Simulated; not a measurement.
**C₃H₁₀OZr: single points with varied inputs**

How do the results and run time of C₃H₁₀OZr respond when the settings are drawn wide?

The runs use an electronic-structure code, Gaussian basis; the settings change from run to run.

## 1. The relaxed structure

An earlier PBE0-D4 in a triple-zeta def2 set relaxation fixed the geometry. Zr takes a core potential in def2 sets; no spin-orbit term is included.

15 atoms, charge 0, spin multiplicity 1.

Atoms are counted from 1 here; the program's logs count them from 0.

Bond lengths: C1–Zr2 2.226 Å, C1–H6 1.099 Å, C1–H7 1.095 Å, C1–H8 1.098 Å, Zr2–C3 2.226 Å, Zr2–C4 2.225 Å, Zr2–O5 1.909 Å, C3–H9 1.098 Å, C3–H10 1.099 Å, C3–H11 1.095 Å, C4–H12 1.099 Å, C4–H13 1.098 Å, C4–H14 1.095 Å, O5–H15 0.952 Å. Angles: Zr2–C1–H6 109.5°, Zr2–C1–H7 114.0°, Zr2–C1–H8 110.8°, H6–C1–H7 107.5°, H6–C1–H8 107.2°, H7–C1–H8 107.5°, C1–Zr2–C3 108.3°, C1–Zr2–C4 108.4°, C1–Zr2–O5 110.6°, C3–Zr2–C4 108.4°, C3–Zr2–O5 110.5°, C4–Zr2–O5 110.6°, Zr2–C3–H9 110.8°, Zr2–C3–H10 109.6°, Zr2–C3–H11 113.9°, H9–C3–H10 107.2°, H9–C3–H11 107.5°, H10–C3–H11 107.5° and more.

## 2. wB97M-V/def2-mTZVP

Set apart from the defaults: relativity set to scalar.

The input, in.yaml:

```yaml
crystal:
  periodic: [false, false, false]
  atoms:
    - {symbol: C, position_ang: [-1.843645, 0.559950, 0.878470]}
    - {symbol: Zr, position_ang: [0.050378, 0.302669, -0.261588]}
    - {symbol: C, position_ang: [1.735702, 0.229465, 1.190170]}
    - {symbol: C, position_ang: [-0.035114, -1.645084, -1.334746]}
    - {symbol: O, position_ang: [0.291242, 1.739313, -1.495963]}
    - {symbol: H, position_ang: [-1.748228, 0.080393, 1.862557]}
    - {symbol: H, position_ang: [-2.122712, 1.605310, 1.046871]}
    - {symbol: H, position_ang: [-2.680381, 0.073869, 0.360188]}
    - {symbol: H, position_ang: [1.523933, 0.857078, 2.065535]}
    - {symbol: H, position_ang: [1.865491, -0.799931, 1.552054]}
    - {symbol: H, position_ang: [2.694661, 0.556107, 0.774573]}
    - {symbol: H, position_ang: [-0.659269, -2.350532, -0.768916]}
    - {symbol: H, position_ang: [0.965957, -2.088738, -1.413943]}
    - {symbol: H, position_ang: [-0.447262, -1.578539, -2.346937]}
    - {symbol: H, position_ang: [0.409237, 2.458692, -2.108304]}
basis:
  gaussian: {orbitals: def2-mTZVP}
hamiltonian: {xc: {name: wB97M-V}, pseudopotentials: {relativity: scalar}}
output: {forces: true}
```

Started as:

```console
> dft run in.yaml --threads 2 --pin off --events-out ev --progress --plain --max-ram 32768MiB --backend cpu
```

The program printed:

```text
Functional definition: wB97M-V
  name "wB97M-V"
  cite "Mardirossian & Head-Gordon, J. Chem. Phys. 144, 214110 (2016) doi:10.1063/1.4952647"
  cite "Becke, J. Chem. Phys. 107, 8554 (1997) doi:10.1063/1.475007"
  cite "Vydrov & Van Voorhis, J. Chem. Phys. 133, 244103 (2010) doi:10.1063/1.3521275"
  # Of w^i u^j: cxij and so on, Table III.
  parameter omega = 0.3/bohr
  parameter cx = 0.15
  parameter cx01 = 1.007
  parameter cx10 = 0.259
  parameter css00 = 0.443
  parameter css04 = -1.437
  parameter css10 = -4.535
  parameter css20 = -3.390
  parameter css43 = 4.278
  parameter cos00 = 1.000
  parameter cos10 = 1.358
  parameter cos20 = 2.924
  parameter cos21 = -8.812
  parameter cos60 = -1.390
  parameter cos61 = 9.142
  parameter b = 6.0
  parameter c = 0.01
  gx(w, u) = 1 - cx + cx01*u + cx10*w
  gss(w, u) = css00 + css04*u^4 + css10*w + css20*w^2 + css43*w^4*u^3
  gos(w, u) = cos00 + cos10*w + (cos20 + cos21*u)*w^2 + (cos60 + cos61*u)*w^6
  exchange = spin_sum(e_x_unif_sr(omega)*gx(b97_w, b97_u_x)) + cx*exact_x_sr(omega) + exact_x_lr(omega)
  correlation = spin_sum(e_c_pw_mod_same_spin*gss(b97_w, b97_u_same))
      + integral(e_c_pw_mod_opposite_spin*gos(b97_w_opposite, b97_u_opposite)) + vv10(b, c)
1488 factors; integrals over basis functions are off by at most 1.0e-3 eV
476 factors; integrals over basis functions are off by at most 9.5e-6 eV
mean field evaluation 1: about -6587.1106 eV, gradient 8.6e1 eV
mean field evaluation 2: about -6585.2089 eV, gradient 9.4e1 eV
mean field evaluation 4: about -6601.8565 eV, gradient 3.5e0 eV
mean field evaluation 8: about -6601.9678 eV, gradient 2.3e-1 eV
mean field evaluation 16: about -6601.9683 eV, gradient 7.9e-4 eV
mean field -6601.96827203 eV, -242.6178590222 hartree, gradient 6.7e-5 eV, S^2 0.000000; 0 other end points of the search recorded, 0 dependent functions left out
the calculation of the forces begins
reference -6601.96835319 eV, -242.6178620048 hartree; 24, 24 occupied and 120, 120 virtual orbitals, 1488 factors
Total energy: -6601.96835319 eV, -242.6178620048 hartree
Relativity: scalar
Atom 0 at    -1.843645     0.559950     0.878470 Å, force     0.006538    -0.009527     0.011207 eV/Å
Atom 1 at     0.050378     0.302669    -0.261588 Å, force    -0.042685    -0.245517     0.211333 eV/Å
Atom 2 at     1.735702     0.229465     1.190170 Å, force    -0.004402    -0.016138     0.002854 eV/Å
Atom 3 at    -0.035114    -1.645084    -1.334746 Å, force    -0.006294    -0.005967     0.012859 eV/Å
Atom 4 at     0.291242     1.739313    -1.495963 Å, force     0.023403     0.128440    -0.113365 eV/Å
Atom 5 at    -1.748228     0.080393     1.862557 Å, force    -0.064368     0.035650    -0.024095 eV/Å
Atom 6 at    -2.122712     1.605310     1.046871 Å, force    -0.027745    -0.061094     0.014998 eV/Å
Atom 7 at    -2.680381     0.073869     0.360188 Å, force     0.000891     0.032736     0.061787 eV/Å
Atom 8 at     1.523933     0.857078     2.065535 Å, force     0.055277    -0.041365    -0.012504 eV/Å
Atom 9 at     1.865491    -0.799931     1.552054 Å, force     0.043154     0.059770     0.023766 eV/Å
Atom 10 at     2.694661     0.556107     0.774573 Å, force    -0.021259    -0.020850     0.061527 eV/Å
Atom 11 at    -0.659269    -2.350532    -0.768916 Å, force     0.035441    -0.018148    -0.065473 eV/Å
Atom 12 at     0.965957    -2.088738    -1.413943 Å, force    -0.062118    -0.026116    -0.020938 eV/Å
Atom 13 at    -0.447262    -1.578539    -2.346937 Å, force     0.025529    -0.050088     0.038192 eV/Å
Atom 14 at     0.409237     2.458692    -2.108304 Å, force     0.038638     0.238216    -0.202147 eV/Å
Dipole moment:     0.034923     0.214888    -0.183306 e Å
```

Run time: 16 s. Hardware: 2 threads of AMD EPYC 7R13, shared host.

Largest force 0.327 eV/Å, dipole 1.37 D.

## 3. BCCD(T)/def2-mTZVPP

Set apart from the defaults: charge -1, multiplicity 2, restricted open-shell orbitals, atoms shaken by 0.15 Å.

The input, in.yaml:

```yaml
crystal:
  periodic: [false, false, false]
  atoms:
    - {symbol: C, position_ang: [-1.942462, 0.516521, 0.640136]}
    - {symbol: Zr, position_ang: [-0.056262, 0.523259, -0.165571]}
    - {symbol: C, position_ang: [1.623799, 0.143383, 1.274732]}
    - {symbol: C, position_ang: [-0.109796, -1.769414, -1.376092]}
    - {symbol: O, position_ang: [0.246635, 1.588843, -1.347986]}
    - {symbol: H, position_ang: [-1.978548, 0.164098, 1.904254]}
    - {symbol: H, position_ang: [-2.156237, 1.720758, 0.924031]}
    - {symbol: H, position_ang: [-2.874845, 0.036235, 0.198504]}
    - {symbol: H, position_ang: [1.662247, 0.782185, 2.078978]}
    - {symbol: H, position_ang: [1.955895, -0.802514, 1.249867]}
    - {symbol: H, position_ang: [2.902583, 0.632183, 0.828277]}
    - {symbol: H, position_ang: [-0.740020, -2.340568, -0.657621]}
    - {symbol: H, position_ang: [1.003318, -2.232027, -1.082059]}
    - {symbol: H, position_ang: [-0.414133, -1.917327, -2.077671]}
    - {symbol: H, position_ang: [0.508939, 2.462341, -1.993909]}
basis:
  gaussian: {orbitals: def2-mTZVPP}
total_charge: -1
magnetization: {spin_polarized: false, initial_magnetization: 1}
hamiltonian: {xc: {name: HF}}
correlation: {method: bccd_t}
```

Started as:

```console
> dft run in.yaml --threads 2 --pin off --events-out ev --progress --plain --max-ram 32768MiB --backend cuda --devices 0, --max-vram 18GiB
```

The program printed:

```text
Functional definition: HF
  name "HF"
  cite "Fock, Z. Phys. 61, 126 (1930) doi:10.1007/BF01340294"
  parent pbe
  exchange = exact_x
  correlation = 0
1616 factors; integrals over basis functions are off by at most 1.1e-3 eV
mean field evaluation 1: about -6539.5644 eV, gradient 4.2e1 eV
mean field evaluation 2: about -6539.5709 eV, gradient 4.2e1 eV
mean field evaluation 4: about -6544.7484 eV, gradient 4.8e0 eV
mean field evaluation 8: about -6544.8935 eV, gradient 2.7e-1 eV
mean field evaluation 16: about -6544.8980 eV, gradient 9.7e-6 eV
mean field evaluation 32: about -6544.8932 eV, gradient 3.0e-1 eV
mean field evaluation 64: about -6544.8771 eV, gradient 5.7e-1 eV
mean field evaluation 96: about -6543.4626 eV, gradient 3.2e0 eV
mean field evaluation 128: about -6544.1776 eV, gradient 5.0e-3 eV
mean field evaluation 160: about -6543.4106 eV, gradient 4.3e0 eV
mean field evaluation 192: about -6543.7501 eV, gradient 1.2e-3 eV
mean field evaluation 224: about -6543.0821 eV, gradient 8.6e0 eV
mean field -6544.89795719 eV, -240.5205636357 hartree, gradient 9.7e-6 eV, S^2 0.750000; 13 other end points of the search recorded, 0 dependent functions left out
mean field evaluation 256: about -6544.9050 eV, gradient 2.1e-3 eV
mean field evaluation 288: about -6543.9857 eV, gradient 3.5e0 eV
determinant -6544.89795719 eV, -240.5205636357 hartree, with singles and doubles -6572.63628073 eV, -241.5399282240 hartree
determinant -6544.17758962 eV, -240.4940906156 hartree, with singles and doubles -6572.09695272 eV, -241.5201082853 hartree
determinant -6543.75012826 eV, -240.4783817003 hartree, with singles and doubles -6571.52047851 eV, -241.4989232487 hartree
determinant -6544.89795719 eV, -240.5205636357 hartree, with singles and doubles -6572.63790376 eV, -241.5399878694 hartree
determinant -6544.17758962 eV, -240.4940906156 hartree, with singles and doubles -6572.09779706 eV, -241.5201393142 hartree
4 core orbitals not correlated: weight in the atoms' cores, before any rotation towards them, 1.000 or more for the frozen orbitals, at most 0.000 for the correlated occupied ones
reference -6544.89795719 eV, -240.5205636357 hartree; 21, 20 occupied and 139, 140 virtual orbitals, 1616 factors
second order -26.50488683 eV of doubles, -0.00423099 eV of singles
cycle   1  -27.65016047 eV  change    9.0e-2 eV  update   2.0e-2
cycle   2  -27.66694809 eV  change   -1.7e-2 eV  update   7.0e-3
cycle   3  -27.67037920 eV  change   -3.4e-3 eV  update   2.4e-3
cycle   4  -27.66762815 eV  change    2.8e-3 eV  update   1.0e-3
cycle   5  -27.66769140 eV  change   -6.3e-5 eV  update   7.8e-4
cycle   6  -27.66797421 eV  change   -2.8e-4 eV  update   6.0e-4
cycle   7  -27.66784920 eV  change    1.3e-4 eV  update   4.9e-4
cycle   8  -27.66794131 eV  change   -9.2e-5 eV  update   3.3e-4
cycle   9  -27.66806503 eV  change   -1.2e-4 eV  update   1.8e-4
cycle  10  -27.66802704 eV  change    3.8e-5 eV  update   1.0e-4
cycle  11  -27.66806456 eV  change   -3.8e-5 eV  update   5.9e-5
cycle  12  -27.66807387 eV  change   -9.3e-6 eV  update   3.0e-5
perturbative correction -1.15065507 eV, -0.0422857938 hartree
Total energy: -6573.71668614 eV, -241.5796323903 hartree
```

It took 24 s on 1 × H100 (card shared with other runs) with 2 threads of AMD EPYC 7R13, shared host; peak host memory 1.3 GiB.

## 4. B97/def2-TZVPP

This run has high accuracy, the search for lower states set to full.

The input, in.yaml:

```yaml
crystal:
  periodic: [false, false, false]
  atoms:
    - {symbol: C, position_ang: [-1.843645, 0.559950, 0.878470]}
    - {symbol: Zr, position_ang: [0.050378, 0.302669, -0.261588]}
    - {symbol: C, position_ang: [1.735702, 0.229465, 1.190170]}
    - {symbol: C, position_ang: [-0.035114, -1.645084, -1.334746]}
    - {symbol: O, position_ang: [0.291242, 1.739313, -1.495963]}
    - {symbol: H, position_ang: [-1.748228, 0.080393, 1.862557]}
    - {symbol: H, position_ang: [-2.122712, 1.605310, 1.046871]}
    - {symbol: H, position_ang: [-2.680381, 0.073869, 0.360188]}
    - {symbol: H, position_ang: [1.523933, 0.857078, 2.065535]}
    - {symbol: H, position_ang: [1.865491, -0.799931, 1.552054]}
    - {symbol: H, position_ang: [2.694661, 0.556107, 0.774573]}
    - {symbol: H, position_ang: [-0.659269, -2.350532, -0.768916]}
    - {symbol: H, position_ang: [0.965957, -2.088738, -1.413943]}
    - {symbol: H, position_ang: [-0.447262, -1.578539, -2.346937]}
    - {symbol: H, position_ang: [0.409237, 2.458692, -2.108304]}
basis:
  gaussian: {orbitals: def2-TZVPP}
hamiltonian: {xc: {name: B97}}
accuracy: high
scf: {lower_state_search: full}
```

Same command.

The program printed:

```text
Functional definition: B97
  name "B97"
  cite "Becke, J. Chem. Phys. 107, 8554 (1997) doi:10.1063/1.475007"
  parameter cx = 0.1943
  parameter cx0 = 0.8094
  parameter cx1 = 0.5073
  parameter cx2 = 0.7481
  parameter css0 = 0.1737
  parameter css1 = 2.3487
  parameter css2 = -2.4868
  parameter cos0 = 0.9454
  parameter cos1 = 0.7471
  parameter cos2 = -4.5961
  exchange = spin_sum(e_x_unif_s*poly(b97_u_x, cx0, cx1, cx2)) + cx*exact_x
  correlation = spin_sum(e_c_pw_same_spin*poly(b97_u_same, css0, css1, css2))
      + integral(e_c_pw_opposite_spin*poly(b97_u_opposite, cos0, cos1, cos2))
5800 factors; integrals over basis functions are off by at most 1.6e-7 eV
mean field evaluation 1: about -6578.4615 eV, gradient 1.1e2 eV
mean field evaluation 2: about -6578.5772 eV, gradient 1.1e2 eV
mean field evaluation 4: about -6598.6210 eV, gradient 4.7e1 eV
mean field evaluation 8: about -6604.0594 eV, gradient 1.5e0 eV
mean field evaluation 16: about -6604.0971 eV, gradient 4.2e-4 eV
mean field evaluation 32: about -6573.1490 eV, gradient 9.5e1 eV
mean field evaluation 64: about -6604.0971 eV, gradient 1.2e-1 eV
mean field evaluation 96: about -6604.0971 eV, gradient 3.8e-4 eV
mean field evaluation 128: about -6604.0971 eV, gradient 9.5e-6 eV
mean field -6604.09710000 eV, -242.6960920072 hartree, gradient 6.7e-8 eV, S^2 0.000000; 3 other end points of the search recorded, 0 dependent functions left out
reference -6604.09710431 eV, -242.6960921658 hartree; 24, 24 occupied and 296, 296 virtual orbitals, 5800 factors
Total energy: -6604.09710431 eV, -242.6960921658 hartree
```

It took 18 s on 1 × H100 (card shared with other runs) with 2 threads of AMD EPYC 7R13, shared host; peak host memory 1.7 GiB.

## 5. r2SCAN50/def2-SVP

This run has D3(BJ) dispersion.

in.yaml: that of step 4 with these lines changed.

```diff
@@ -19,5 +19,3 @@
 basis:
-  gaussian: {orbitals: def2-TZVPP}
-hamiltonian: {xc: {name: B97}}
-accuracy: high
-scf: {lower_state_search: full}
+  gaussian: {orbitals: def2-SVP}
+hamiltonian: {xc: {name: r2SCAN50}, dispersion: d3bj}
```

Started as:

```console
> dft run in.yaml --threads 2 --pin off --events-out ev --progress --plain --max-ram 32768MiB --backend cpu
```

The program printed:

```text
Warning: the engine holds no damping parameters fitted to this dispersion correction and functional, so the run takes those fitted to r2scan50 beside the three-body term, which d3bj leaves out (hamiltonian.dispersion, under Limitations)
Functional definition: r2SCAN50
  name "r2SCAN50"
  cite "Bursch, Neugebauer, Ehlert & Grimme, J. Chem. Phys. 156, 134105 (2022) doi:10.1063/5.0086040"
  cite "Furness, Kaplan, Ning, Perdew & Sun, J. Phys. Chem. Lett. 11, 8208 (2020) doi:10.1021/acs.jpclett.0c02405"
  cite "Furness, Kaplan, Ning, Perdew & Sun, J. Phys. Chem. Lett. 11, 9248 (2020) doi:10.1021/acs.jpclett.0c03077"
  parent r2scan
  parameter a = 0.5
  parameter k0 = 0.174
  parameter k1 = 0.065
  parameter a1 = 4.9479
  exchange = (1 - a)*r2scan_x(k0 = k0, k1 = k1, a1 = a1) + a*exact_x
  correlation = r2scan_c
1643 factors; their error is unknown
mean field evaluation 1: about -6581.4268 eV, gradient 7.4e1 eV
mean field evaluation 2: about -6579.1637 eV, gradient 8.1e1 eV
mean field evaluation 4: about -6593.4525 eV, gradient 2.4e0 eV
mean field evaluation 8: about -6593.4710 eV, gradient 3.4e-2 eV
mean field evaluation 16: about -6593.5503 eV, gradient 6.5e-5 eV
mean field -6593.55025813 eV, -242.3085027173 hartree, gradient 6.5e-5 eV, S^2 0.000000; 0 other end points of the search recorded, 0 dependent functions left out
reference -6593.55027662 eV, -242.3085033970 hartree; 24, 24 occupied and 113, 113 virtual orbitals, 1643 factors
Total energy: -6593.66781144 eV, -242.3128227218 hartree
```

Run time: 3.9 s. Hardware: 2 threads of AMD EPYC 7R13, shared host.

## 6. B97/def2-mTZVPP

Set apart from the defaults: multiplicity 3, a point charge of 1.00 e beside it.

in.yaml: that of step 5 with these lines changed.

```diff
@@ -19,3 +19,4 @@
 basis:
-  gaussian: {orbitals: def2-SVP}
-hamiltonian: {xc: {name: r2SCAN50}, dispersion: d3bj}
+  gaussian: {orbitals: def2-mTZVPP, point_charges: [{charge: 1.00, position_ang: [5.636, -0.671, -0.825]}]}
+magnetization: {spin_polarized: true, initial_magnetization: 2}
+hamiltonian: {xc: {name: B97}}
```

The command is unchanged.

The program printed:

```text
Functional definition: B97
  name "B97"
  cite "Becke, J. Chem. Phys. 107, 8554 (1997) doi:10.1063/1.475007"
  parameter cx = 0.1943
  parameter cx0 = 0.8094
  parameter cx1 = 0.5073
  parameter cx2 = 0.7481
  parameter css0 = 0.1737
  parameter css1 = 2.3487
  parameter css2 = -2.4868
  parameter cos0 = 0.9454
  parameter cos1 = 0.7471
  parameter cos2 = -4.5961
  exchange = spin_sum(e_x_unif_s*poly(b97_u_x, cx0, cx1, cx2)) + cx*exact_x
  correlation = spin_sum(e_c_pw_same_spin*poly(b97_u_same, css0, css1, css2))
      + integral(e_c_pw_opposite_spin*poly(b97_u_opposite, cos0, cos1, cos2))
1638 factors; their error is unknown
mean field evaluation 1: about -6580.1736 eV, gradient 6.7e1 eV
mean field evaluation 2: about -6541.1173 eV, gradient 1.1e2 eV
mean field evaluation 4: about -6597.3561 eV, gradient 1.7e1 eV
mean field evaluation 8: about -6599.0694 eV, gradient 1.2e0 eV
mean field evaluation 16: about -6599.1115 eV, gradient 3.3e-1 eV
mean field evaluation 32: about -6599.1669 eV, gradient 3.1e-5 eV
mean field evaluation 64: about -6599.0001 eV, gradient 2.3e-1 eV
mean field evaluation 96: about -6599.0263 eV, gradient 2.8e-1 eV
mean field -6599.16689774 eV, -242.5149104161 hartree, gradient 3.6e-6 eV, S^2 2.006186; 9 other end points of the search recorded, 0 dependent functions left out
reference -6599.16696805 eV, -242.5149129999 hartree; 25, 23 occupied and 139, 141 virtual orbitals, 1638 factors
Total energy: -6599.16696805 eV, -242.5149129999 hartree
```

It took 84 s on 2 threads of AMD EPYC 7R13, shared host; peak memory 1 GiB.

⟨S²⟩ 2.006.

## 7. BHLYP/x2c-TZVPPall

Set apart from the defaults: D3(BJ) with three-body dispersion.

in.yaml: that of step 6 with these lines changed.

```diff
@@ -19,4 +19,4 @@
 basis:
-  gaussian: {orbitals: def2-mTZVPP, point_charges: [{charge: 1.00, position_ang: [5.636, -0.671, -0.825]}]}
-magnetization: {spin_polarized: true, initial_magnetization: 2}
-hamiltonian: {xc: {name: B97}}
+  gaussian: {orbitals: x2c-TZVPPall}
+hamiltonian: {xc: {name: BHLYP}, dispersion: d3bjatm}
+output: {forces: true}
```

Started as:

```console
> dft run in.yaml --threads 2 --pin off --events-out ev --progress --plain --max-ram 32768MiB --backend cuda --devices 0, --max-vram 18GiB
```

The program printed:

```text
Functional definition: BHLYP
  name "BHLYP"
  cite "Becke, J. Chem. Phys. 98, 1372 (1993) doi:10.1063/1.464304"
  cite "Becke, Phys. Rev. A 38, 3098 (1988) doi:10.1103/PhysRevA.38.3098"
  cite "Lee, Yang & Parr, Phys. Rev. B 37, 785 (1988) doi:10.1103/PhysRevB.37.785"
  parameter a = 0.5
  exchange = (1 - a)*b88_x + a*exact_x
  correlation = lyp_c
2109 factors; their error is unknown
mean field evaluation 1: about -103224.8391 eV, gradient 9.2e1 eV
mean field evaluation 2: about -103217.6773 eV, gradient 1.1e2 eV
mean field evaluation 4: about -103241.8612 eV, gradient 3.9e0 eV
mean field evaluation 8: about -103241.8964 eV, gradient 2.4e-1 eV
mean field evaluation 16: about -103242.4445 eV, gradient 1.9e-4 eV
mean field -103242.44451192 eV, -3794.0898555708 hartree, gradient 3.0e-5 eV, S^2 0.000000; 0 other end points of the search recorded, 0 dependent functions left out
the calculation of the forces begins
reference -103242.44476210 eV, -3794.0898647648 hartree; 38, 38 occupied and 305, 305 virtual orbitals, 2109 factors
Total energy: -103242.89966340 eV, -3794.1065820791 hartree
Relativity: scalar
Atom 0 at    -1.843645     0.559950     0.878470 Å, force    -0.328821     0.012536     0.212475 eV/Å
Atom 1 at     0.050378     0.302669    -0.261588 Å, force     0.012928     0.077681    -0.066515 eV/Å
Atom 2 at     1.735702     0.229465     1.190170 Å, force     0.276993    -0.036315     0.274518 eV/Å
Atom 3 at    -0.035114    -1.645084    -1.334746 Å, force    -0.010903    -0.359073    -0.156944 eV/Å
Atom 4 at     0.291242     1.739313    -1.495963 Å, force     0.075671     0.463566    -0.393803 eV/Å
Atom 5 at    -1.748228     0.080393     1.862557 Å, force    -0.038604     0.131266    -0.263609 eV/Å
Atom 6 at    -2.122712     1.605310     1.046871 Å, force     0.077324    -0.287024    -0.042446 eV/Å
Atom 7 at    -2.680381     0.073869     0.360188 Å, force     0.222401     0.133765     0.146020 eV/Å
Atom 8 at     1.523933     0.857078     2.065535 Å, force     0.064121    -0.172071    -0.234361 eV/Å
Atom 9 at     1.865491    -0.799931     1.552054 Å, force    -0.026835     0.282326    -0.088945 eV/Å
Atom 10 at     2.694661     0.556107     0.774573 Å, force    -0.261119    -0.092631     0.113839 eV/Å
Atom 11 at    -0.659269    -2.350532    -0.768916 Å, force     0.172024     0.180687    -0.160135 eV/Å
Atom 12 at     0.965957    -2.088738    -1.413943 Å, force    -0.274831     0.114210     0.017669 eV/Å
Atom 13 at    -0.447262    -1.578539    -2.346937 Å, force     0.109651    -0.019984     0.277762 eV/Å
Atom 14 at     0.409237     2.458692    -2.108304 Å, force    -0.070000    -0.428939     0.364476 eV/Å
Dipole moment:     0.032054     0.197759    -0.168364 e Å
```

Wall time 6 s (1 × H100 (card shared with other runs) with 2 threads of AMD EPYC 7R13, shared host); peak host memory 0.99 GiB.

Largest force 0.613 eV/Å, dipole 1.26 D.

(Continued in part 2 of 2.)
